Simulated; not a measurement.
# TiSn: what a guessed cell relaxes into, part 3 of 3

The task: take a trial cell of TiSn to zero force and stress, then test the end with a random kick.

DFT PBE, scalar-relativistic, plane waves, PAW. Earlier steps stand in the parts before.

## 6. Random kick, then relaxation

Atoms are moved at random (σ = 0.05 Å a coordinate) and the cell is strained at random (σ = 1.5 % a component).

input.yaml reads:

```yaml
crystal:
  lattice:
    - [-0.0503138036, 2.7150244957, 2.8015245826]
    - [5.590449351, 2.7141880766, -2.9013157708]
    - [-5.5831082574, 2.8074745902, -2.7933470698]
  atoms:
    - { symbol: Ti, position: [-0.024482734, -0.0046997482, 0.9936799069] }
    - { symbol: Ti, position: [0.4981869086, 0.4928448659, 0.9955486792] }
    - { symbol: Ti, position: [0.5170645025, -0.0053583278, 0.5077914834] }
    - { symbol: Ti, position: [0.0048827082, 0.4985793082, 0.5047714607] }
    - { symbol: Sn, position: [-0.0094920296, 0.2545574409, 0.7490125156] }
    - { symbol: Sn, position: [0.4890802356, 0.7606637556, 0.7554798834] }
    - { symbol: Sn, position: [0.5181630501, 0.2513581179, 0.2430282582] }
    - { symbol: Sn, position: [0.0065973586, 0.7520545876, 0.2506878126] }
basis:
  ecutwfc: 420
kpoints:
  mp_grid: { grid: [6, 4, 4] }
hamiltonian:
  xc: pbe
scf:
  occupations: { method: gaussian, width: 0.2 }
  lower_state_search: "off"
output:
  forces: true
  stress: true
  eigenvalues: true
relax:
  adjacent_minimum: "off"
  f_tol: 0.025
  max_steps: 60
  cell: { stress_tol: 0.25 }
```

The run is started by

```
dft run input.yaml --threads 1 --pin off --max-ram 2048MiB --backend cpu --events-out ev --progress --plain --runs-dir out
```

The program printed:

```text
Warning: RAYON_NUM_THREADS=1 ignored (pool sized by the plan → 1); use --threads N
Engine: dft, aarch64-unknown-linux-gnu
Pseudopotentials: kind: paw
Pseudopotential: Ti, paw, valence charge 12, recommended cutoff 420 eV (normal), Ti.paw
Pseudopotential: Sn, paw, valence charge 14, recommended cutoff 420 eV (normal), Sn.paw
Functional definition: PBE
  parameter kappa = 0.804
  parameter beta = 0.06672455060314922
  exchange = pbe_x(kappa = kappa, mu = beta*pi^2/3)
  correlation = pbe_c(beta = beta)
Crystal: 8 atoms, lattice volume = 172.772 Å³
Basis set: ecut = 420 eV, 3389 PW (Γ), exchange–correlation on 54×96×96 points (8 copies of the dense FFT grid, shifted against one another)
Bands: 63, of which v1, the nominal top of the filled ones, is band 52 counted from 1 (51 counted from 0)
Symmetry: 1 space group operations
Space group: P1 (ITA 1), of the structure as read, at distance tolerance 5.6e-5 Å
k-points: 52 of 96 (time reversal used)
Non-local potential: Ti, projectors of the file, l = 0: 3, l = 1: 2, l = 2: 3, l = 3: 1
Non-local potential: Sn, projectors of the file, l = 0: 2, l = 1: 2, l = 2: 2, l = 3: 2
PAW form: soft (Blöchl's): semilocal exchange-correlation on the pseudo side does not see the compensation charge
PAW one-centre angular grid: Ti, 590 points (default); XC on 64 Gauss nodes
PAW one-centre angular grid: Sn, 590 points (default); XC on 64 Gauss nodes
Initial density: superposition of atomic densities (neutral atoms: chi_scale 0, normalization atom), corrected by the library's trained network
Initial wavefunctions: pseudopotential atomic-orbital guess
Functional: x = pbe(κ = 0.804, μ = 0.2195149727645171), c = pbe(β = 0.06672455060314922)
SCF iter   1: F=—  HF=-34095.784873 eV  |F-HF|=—  |Δ(HF+E_count)|=         —  Δρ=6.57e-3  dr2=1.08e-1  ethr=1.77e-3  ⟨swp⟩=5.8  Hψ=11498  notcnv=0
preconditioner: auto → Kerker (q_TF=auto, 2.507 Å⁻¹)  [metal: Δε(μ)=0.003 eV  Ē_g=14.175 eV  σ=0.200 eV  W_gap=0.01  n_scr=48 (ndim 8)  ℏωp=24.0 eV  f_vac=0.000  D(μ)=3.49/eV (n_scr^D=20)]
SCF iter   2: F=—  HF=-34095.772511 eV  |F-HF|=—  |Δ(HF+E_count)|=   1.24e-2  Δρ=2.53e-3  dr2=1.08e-2  ethr=1.04e-4  ⟨swp⟩=1.9  Hψ=4252  notcnv=0  defer=2
SCF iter   3: F=—  HF=-34095.771895 eV  |F-HF|=—  |Δ(HF+E_count)|=   6.16e-4  Δρ=1.02e-3  dr2=1.54e-3  ethr=1.04e-5  ⟨swp⟩=2.0  Hψ=3857  notcnv=0  defer=2
SCF iter   4: F=—  HF=-34095.771839 eV  |F-HF|=—  |Δ(HF+E_count)|=   5.53e-5  Δρ=1.44e-4  dr2=5.95e-5  ethr=1.48e-6  ⟨swp⟩=2.0  Hψ=4035  notcnv=0  defer=2
SCF iter   5: F=—  HF=-34095.771835 eV  |F-HF|=—  |Δ(HF+E_count)|=   4.16e-6  Δρ=3.95e-5  dr2=5.30e-6  ethr=5.72e-8  ⟨swp⟩=2.0  Hψ=3967  notcnv=0  defer=2
SCF iter   6: F=—  HF=-34095.771835 eV  |F-HF|=—  |Δ(HF+E_count)|=   5.41e-7  Δρ=1.47e-5  dr2=5.77e-7  ethr=5.09e-9  ⟨swp⟩=2.0  Hψ=5116  notcnv=0  defer=2
SCF iter   7: F=-34095.771835 eV  HF=-34095.771835 eV  |F-HF|=5.73e-8  |Δ(HF+E_count)|=   8.57e-8  Δρ=5.16e-6  dr2=9.55e-8  ethr=9.62e-11  ⟨swp⟩=10.2  Hψ=13044  notcnv=0
SCF 1 converged in 7 iterations: F = -34095.771835 eV  dr2 = 9.55e-8
relax step   1: F+E_penalty+E_count = -34095.77183456 eV  Δ(F+E_penalty+E_count) = +0.000e0 eV  max|allowed force component| = 1.027e0 eV/Å  Δτ_max = 0.0000 Å  P = +2.179 GPa  Ω = 172.772 Å³  (7 SCF iters, dr2 threshold 1.00e-7 eV, accepted)
Crystal: 8 atoms, lattice volume = 176.098 Å³
Basis set: ecut = 420 eV, 3463 PW (Γ), exchange–correlation on 54×96×96 points (8 copies of the dense FFT grid, shifted against one another)
Initial density: handed on by an earlier stage of this run
Initial wavefunctions: those handed on with the density
iter 1 solved again at ethr=7.62e-4 eV; its pass at ethr=3.10e-3 eV (dr2=7.92e-1 eV) is discarded
SCF iter   1: F=—  HF=-34096.030472 eV  |F-HF|=—  |Δ(HF+E_count)|=         —  Δρ=1.70e-2  dr2=7.95e-1  ethr=7.62e-4  ⟨swp⟩=1.0  Hψ=17929  notcnv=0
preconditioner: auto → Kerker (q_TF=auto, 2.499 Å⁻¹)  [metal: Δε(μ)=0.026 eV  Ē_g=14.042 eV  σ=0.200 eV  W_gap=0.07  n_scr=52 (ndim 8)  ℏωp=23.7 eV  f_vac=0.000  D(μ)=3.61/eV (n_scr^D=22)]
SCF iter   2: F=—  HF=-34095.965492 eV  |F-HF|=—  |Δ(HF+E_count)|=   6.50e-2  Δρ=9.35e-3  dr2=2.88e-1  ethr=7.62e-4  ⟨swp⟩=1.0  Hψ=3276  notcnv=0
SCF iter   3: F=—  HF=-34095.922515 eV  |F-HF|=—  |Δ(HF+E_count)|=   4.30e-2  Δρ=1.32e-3  dr2=1.35e-2  ethr=2.77e-4  ⟨swp⟩=2.0  Hψ=3903  notcnv=0
SCF iter   4: F=—  HF=-34095.920379 eV  |F-HF|=—  |Δ(HF+E_count)|=   2.14e-3  Δρ=4.27e-4  dr2=7.25e-4  ethr=1.30e-5  ⟨swp⟩=2.0  Hψ=4143  notcnv=0  defer=1
SCF iter   5: F=—  HF=-34095.920258 eV  |F-HF|=—  |Δ(HF+E_count)|=   1.21e-4  Δρ=1.53e-4  dr2=9.66e-5  ethr=6.97e-7  ⟨swp⟩=2.1  Hψ=5244  notcnv=0  defer=1
SCF iter   6: F=—  HF=-34095.920245 eV  |F-HF|=—  |Δ(HF+E_count)|=   1.33e-5  Δρ=4.95e-5  dr2=6.53e-6  ethr=9.28e-8  ⟨swp⟩=2.0  Hψ=4616  notcnv=0  defer=1
SCF iter   7: F=—  HF=-34095.920243 eV  |F-HF|=—  |Δ(HF+E_count)|=   1.22e-6  Δρ=1.97e-5  dr2=9.30e-7  ethr=7.69e-10  ⟨swp⟩=9.4  Hψ=16090  notcnv=0
SCF iter   8: F=-34095.920243 eV  HF=-34095.920243 eV  |F-HF|=1.46e-7  |Δ(HF+E_count)|=   7.56e-8  Δρ=9.34e-6  dr2=1.84e-7  ethr=7.69e-10  ⟨swp⟩=5.5  Hψ=11457  notcnv=0
SCF 2 converged in 8 iterations: F = -34095.920243 eV  dr2 = 1.84e-7
relax step   2: F+E_penalty+E_count = -34095.92024317 eV  Δ(F+E_penalty+E_count) = -1.484e-1 eV  max|allowed force component| = 7.891e-1 eV/Å  Δτ_max = 0.1983 Å  P = +0.120 GPa  Ω = 176.098 Å³  energy of the carried Pulay correction = -6.070e-4 eV  (8 SCF iters, dr2 threshold 8.00e-7 eV, accepted)
Crystal: 8 atoms, lattice volume = 175.673 Å³
Basis set: ecut = 420 eV, 3459 PW (Γ), exchange–correlation on 54×96×96 points (8 copies of the dense FFT grid, shifted against one another)
iter 1 solved again at ethr=1.48e-4 eV; its pass at ethr=3.10e-3 eV (dr2=1.54e-1 eV) is discarded
SCF iter   1: F=—  HF=-34096.063576 eV  |F-HF|=—  |Δ(HF+E_count)|=         —  Δρ=7.05e-3  dr2=1.50e-1  ethr=1.48e-4  ⟨swp⟩=1.1  Hψ=12840  notcnv=0
preconditioner: auto → Kerker (q_TF=auto, 2.500 Å⁻¹)  [metal: Δε(μ)=0.020 eV  Ē_g=14.024 eV  σ=0.200 eV  W_gap=0.06  n_scr=52 (ndim 8)  ℏωp=23.8 eV  f_vac=0.000  D(μ)=3.60/eV (n_scr^D=24)]
SCF iter   2: F=—  HF=-34096.054404 eV  |F-HF|=—  |Δ(HF+E_count)|=   9.17e-3  Δρ=3.85e-3  dr2=5.25e-2  ethr=1.44e-4  ⟨swp⟩=1.0  Hψ=3276  notcnv=0
SCF iter   3: F=—  HF=-34096.047984 eV  |F-HF|=—  |Δ(HF+E_count)|=   6.42e-3  Δρ=5.30e-4  dr2=2.34e-3  ethr=5.05e-5  ⟨swp⟩=2.0  Hψ=3877  notcnv=0
SCF iter   4: F=—  HF=-34096.047625 eV  |F-HF|=—  |Δ(HF+E_count)|=   3.59e-4  Δρ=1.60e-4  dr2=1.19e-4  ethr=2.25e-6  ⟨swp⟩=2.0  Hψ=4105  notcnv=0
SCF iter   5: F=—  HF=-34096.047517 eV  |F-HF|=—  |Δ(HF+E_count)|=   1.08e-4  Δρ=6.42e-5  dr2=1.57e-5  ethr=1.14e-7  ⟨swp⟩=2.6  Hψ=5239  notcnv=0
SCF iter   6: F=—  HF=-34096.047515 eV  |F-HF|=—  |Δ(HF+E_count)|=   2.15e-6  Δρ=2.01e-5  dr2=1.08e-6  ethr=1.51e-8  ⟨swp⟩=2.0  Hψ=4168  notcnv=0
SCF iter   7: F=-34096.047514 eV  HF=-34096.047515 eV  |F-HF|=1.47e-7  |Δ(HF+E_count)|=   1.37e-7  Δρ=9.11e-6  dr2=2.00e-7  ethr=7.69e-10  ⟨swp⟩=8.5  Hψ=12869  notcnv=0
SCF 3 converged in 7 iterations: F = -34096.047514 eV  dr2 = 2.00e-7
relax step   3: F+E_penalty+E_count = -34096.04751443 eV  Δ(F+E_penalty+E_count) = -1.273e-1 eV  max|allowed force component| = 1.238e-2 eV/Å  Δτ_max = 0.1077 Å  P = +0.015 GPa  Ω = 175.673 Å³  energy of the carried Pulay correction = -5.301e-4 eV  (7 SCF iters, dr2 threshold 8.00e-7 eV, accepted)
Crystal: 8 atoms, lattice volume = 175.654 Å³
Basis set: ecut = 420 eV, 3457 PW (Γ), exchange–correlation on 54×96×96 points (8 copies of the dense FFT grid, shifted against one another)
iter 1 solved again at ethr=3.79e-7 eV; its pass at ethr=3.10e-3 eV (dr2=3.94e-4 eV) is discarded
SCF iter   1: F=—  HF=-34096.049238 eV  |F-HF|=—  |Δ(HF+E_count)|=         —  Δρ=4.37e-4  dr2=3.22e-4  ethr=3.79e-7  ⟨swp⟩=3.2  Hψ=15887  notcnv=0
preconditioner: auto → Kerker (q_TF=auto, 2.500 Å⁻¹)  [metal: Δε(μ)=0.024 eV  Ē_g=14.027 eV  σ=0.200 eV  W_gap=0.07  n_scr=50 (ndim 8)  ℏωp=23.8 eV  f_vac=0.000  D(μ)=3.59/eV (n_scr^D=24)]
SCF iter   2: F=—  HF=-34096.049222 eV  |F-HF|=—  |Δ(HF+E_count)|=   1.65e-5  Δρ=2.67e-4  dr2=1.27e-4  ethr=3.10e-7  ⟨swp⟩=1.0  Hψ=3276  notcnv=0
SCF iter   3: F=—  HF=-34096.049205 eV  |F-HF|=—  |Δ(HF+E_count)|=   1.63e-5  Δρ=3.11e-5  dr2=2.51e-6  ethr=1.22e-7  ⟨swp⟩=2.0  Hψ=4114  notcnv=0
SCF iter   4: F=—  HF=-34096.049112 eV  |F-HF|=—  |Δ(HF+E_count)|=   9.28e-5  Δρ=1.33e-5  dr2=3.66e-7  ethr=2.42e-9  ⟨swp⟩=2.1  Hψ=4251  notcnv=0
SCF iter   5: F=—  HF=-34096.049112 eV  |F-HF|=—  |Δ(HF+E_count)|=   7.30e-9  Δρ=4.83e-6  dr2=5.82e-8  ethr=3.52e-10  ⟨swp⟩=3.0  Hψ=6410  notcnv=0
SCF iter   6: F=—  HF=-34096.049112 eV  |F-HF|=—  |Δ(HF+E_count)|=   2.71e-9  Δρ=1.30e-6  dr2=5.81e-9  ethr=5.60e-11  ⟨swp⟩=2.1  Hψ=4165  notcnv=0
SCF iter   7: F=-34096.049112 eV  HF=-34096.049112 eV  |F-HF|=2.11e-10  |Δ(HF+E_count)|=  5.46e-10  Δρ=3.76e-7  dr2=4.35e-10  ethr=1.92e-12  ⟨swp⟩=5.3  Hψ=10531  notcnv=0
SCF 4 converged in 7 iterations: F = -34096.049112 eV  dr2 = 4.35e-10
relax step   4: F+E_penalty+E_count = -34096.04911242 eV  Δ(F+E_penalty+E_count) = -1.598e-3 eV  max|allowed force component| = 3.714e-3 eV/Å  Δτ_max = 0.0026 Å  P = +0.010 GPa  Ω = 175.654 Å³  energy of the carried Pulay correction = -5.266e-4 eV  (7 SCF iters, accepted)
Crystal: 8 atoms, lattice volume = 175.597 Å³
Basis set: ecut = 420 eV, 3441 PW (Γ), exchange–correlation on 54×96×96 points (8 copies of the dense FFT grid, shifted against one another)
iter 1 solved again at ethr=3.28e-7 eV; its pass at ethr=3.10e-3 eV (dr2=3.41e-4 eV) is discarded
SCF iter   1: F=—  HF=-34096.051700 eV  |F-HF|=—  |Δ(HF+E_count)|=         —  Δρ=4.68e-4  dr2=3.35e-4  ethr=3.28e-7  ⟨swp⟩=2.7  Hψ=17548  notcnv=0
preconditioner: auto → Kerker (q_TF=auto, 2.500 Å⁻¹)  [metal: Δε(μ)=0.018 eV  Ē_g=14.024 eV  σ=0.200 eV  W_gap=0.05  n_scr=48 (ndim 8)  ℏωp=23.8 eV  f_vac=0.000  D(μ)=3.58/eV (n_scr^D=24)]
SCF iter   2: F=—  HF=-34096.051684 eV  |F-HF|=—  |Δ(HF+E_count)|=   1.64e-5  Δρ=2.97e-4  dr2=1.46e-4  ethr=3.22e-7  ⟨swp⟩=1.0  Hψ=3276  notcnv=0
SCF iter   3: F=—  HF=-34096.051669 eV  |F-HF|=—  |Δ(HF+E_count)|=   1.51e-5  Δρ=2.82e-5  dr2=7.50e-7  ethr=1.41e-7  ⟨swp⟩=2.0  Hψ=4114  notcnv=0
SCF iter   4: F=—  HF=-34096.051568 eV  |F-HF|=—  |Δ(HF+E_count)|=   1.01e-4  Δρ=9.27e-6  dr2=1.25e-7  ethr=7.22e-10  ⟨swp⟩=2.5  Hψ=5301  notcnv=0
Step cancelled. What follows is not a result of the run: it is the report of the last solve that finished, which converged after 7 SCF iterations.
Free energy (F): -34096.049112 eV
Harris-Foulkes:  -34096.049112 eV  (|F-HF|=2.11e-10)
Internal energy: -34095.977367 eV  (E = F + TS)
E sigma→0 (E₀):  -34096.013239 eV
Entropy (-TS):   -0.071746 eV (-8.968 meV/atom)
Fermi energy:    11.849813 eV
--- Per-component energies (eV) ---
  E_band       = -968.521364
  E_kinetic    = 1839.832514
  E_local      = -6836.185741  (includes V_loc(G=0)·N_el)
  E_nonlocal   = -89.827206
  E_hartree    = 3553.327028
  E_xc         = -1919.221176
  E_vxc        = -871.737221  (∫ρ·V_xc dr)
  E_paw        = -20743.538042  (= ΣΔE_a)
  E_vpaw       = -2117.258575  (= ΣTr[D̂ρ^β])
  E_aug_tail   = 0.000548  (compensation charges beyond the density's cutoff)
  E_ewald      = -9900.365293
  E_smearing   = -0.071746  (= −TS)
  E_closure    = 0.000000  (closes the sum)
  Σ components = -34096.049112   (vs F -34096.049112, Δ=0.00e0)
--- Forces (eV/Å), atoms counted from 1 ---
  atom   1  Ti     0.00087778    -0.00030551    -0.00371413
  atom   2  Ti    -0.00045150    -0.00012390    -0.00138643
  atom   3  Ti     0.00017131    -0.00020469     0.00135130
  atom   4  Ti     0.00268445    -0.00028302    -0.00168560
  atom   5  Sn     0.00005821     0.00225268     0.00064460
  atom   6  Sn    -0.00246129    -0.00032674     0.00345676
  atom   7  Sn    -0.00139640    -0.00109263     0.00017827
  atom   8  Sn     0.00052011     0.00008648     0.00115811
  max |Σ_I F_I| component: 2.89e-6 eV/Å
--- Stress (GPa, compression-positive) ---
       -0.020960      -0.146126      -0.135296
       -0.146126      -0.021122      -0.043335
       -0.135296      -0.043335      -0.013866
  P = ⅓ Tr σ = -0.0186 GPa (-0.186 kbar)
--- Band table (eV; the first three rows and the last of 52) ---
  k-point 0: bands = ["-45.4415", "-45.4395", "-45.4394", "-45.4389", "-21.7384", "-21.7382", "-21.7328", "-21.7193", "-21.7175", "-21.7154", "-21.7153", "-21.7139", "-21.7130", "-21.7077", "-21.7072", "-21.7041", "-9.0273", "-9.0215", "-9.0204", "-9.0000", "-8.9974", "-8.9969", "-8.9912", "-8.9909", "-8.9756", "-8.9579", "-8.9533", "-8.9525", "-8.9450", "-8.9438", "-8.9264", "-8.9252", "-8.9233", "-8.9227", "-8.9086", "-8.9039", "2.1768", "4.7492", "4.7888", "4.9201", "7.2214", "7.2340", "8.4943", "10.3396", "10.3700", "10.5484", "10.5722", "10.8881", "11.8667", "11.8861", "11.9195", "12.0915", "12.2242", "12.3156", "12.3198", "12.7108", "12.7504", "12.7582", "12.8598", "12.8647", "13.1415", "13.1679", "13.2871"]
  k-point 1: bands = ["-45.4412", "-45.4398", "-45.4393", "-45.4390", "-21.7363", "-21.7336", "-21.7315", "-21.7206", "-21.7172", "-21.7160", "-21.7157", "-21.7142", "-21.7118", "-21.7115", "-21.7087", "-21.7057", "-9.0222", "-9.0174", "-9.0158", "-9.0006", "-9.0000", "-8.9985", "-8.9951", "-8.9926", "-8.9699", "-8.9551", "-8.9505", "-8.9487", "-8.9459", "-8.9455", "-8.9312", "-8.9280", "-8.9252", "-8.9222", "-8.9115", "-8.9083", "2.4020", "4.0355", "4.7611", "4.8577", "7.5822", "8.2422", "8.6209", "10.1914", "10.3002", "10.5527", "10.6262", "10.7503", "11.4653", "11.5851", "11.7246", "11.8868", "11.9753", "12.1568", "12.2292", "12.6232", "12.6813", "12.7425", "12.8609", "13.0172", "13.2734", "13.2935", "13.3090"]
  k-point 2: bands = ["-45.4406", "-45.4405", "-45.4392", "-45.4391", "-21.7321", "-21.7320", "-21.7226", "-21.7225", "-21.7201", "-21.7201", "-21.7165", "-21.7164", "-21.7115", "-21.7114", "-21.7088", "-21.7088", "-9.0105", "-9.0105", "-9.0087", "-9.0086", "-9.0050", "-9.0050", "-8.9953", "-8.9952", "-8.9562", "-8.9562", "-8.9499", "-8.9498", "-8.9419", "-8.9418", "-8.9387", "-8.9387", "-8.9196", "-8.9196", "-8.9167", "-8.9167", "3.0561", "3.0564", "4.7673", "4.7676", "8.3647", "8.3650", "9.8623", "9.8624", "10.0267", "10.0273", "10.9816", "10.9821", "11.0644", "11.0650", "11.2446", "11.2450", "12.3492", "12.3493", "12.3614", "12.3620", "12.4641", "12.4645", "12.9391", "12.9393", "13.2942", "13.2942", "13.5302"]
  k-point 51: bands = ["-45.4396", "-45.4390", "-45.4389", "-45.4389", "-21.7405", "-21.7386", "-21.7351", "-21.7346", "-21.7193", "-21.7191", "-21.7173", "-21.7165", "-21.7155", "-21.7150", "-21.7148", "-21.7123", "-9.0282", "-9.0279", "-8.9996", "-8.9995", "-8.9980", "-8.9919", "-8.9915", "-8.9910", "-8.9749", "-8.9746", "-8.9500", "-8.9425", "-8.9271", "-8.9243", "-8.9197", "-8.9188", "-8.9110", "-8.9099", "-8.9032", "-8.9023", "4.7219", "4.9125", "4.9163", "5.0309", "7.2133", "7.3173", "8.4907", "8.4911", "10.2535", "10.2914", "10.3932", "10.5859", "10.8878", "10.8886", "11.7704", "11.8312", "12.2704", "12.3353", "12.7139", "12.7175", "12.7515", "12.8514", "12.8723", "12.9001", "13.1473", "13.1531", "13.1632"]
End of that report.
Error: SIGTERM received: cancelled by the caller after 4 completed SCF iterations
```

It took 9.5 min on 1 thread of Arm Neoverse N1, shared host.

The run hit its time limit, so its numbers aren't used.

## 7. Outcome

The summary covers parts 1 to 3. Changes of volume or cell count from the first structure of part 1.

```
                              quantity                                                                      value
symmetry at the end (tolerance 0.05 Å)                                                space group Fm-3m (No. 225)
                     conventional cell  a = 5.601 Å, b = 5.601 Å, c = 5.601 Å, α = 90.00°, β = 90.00°, γ = 90.00°
                                volume                                                              21.96 Å³/atom
     energy over the elements, grey Sn                                                              -0.06 eV/atom
                       gap on the mesh                                                               none (metal)
```

What this shows: The space group Fm-3m (No. 225) is kept, and the volume per atom grows by 3.6 % from the first guess. A negative formation energy is needed for stability but isn't enough; other structures and compounds were not set against it here. No finished test with a distortion of lower symmetry is shown, so the end may be a saddle point. Other magnetic orders were not searched.
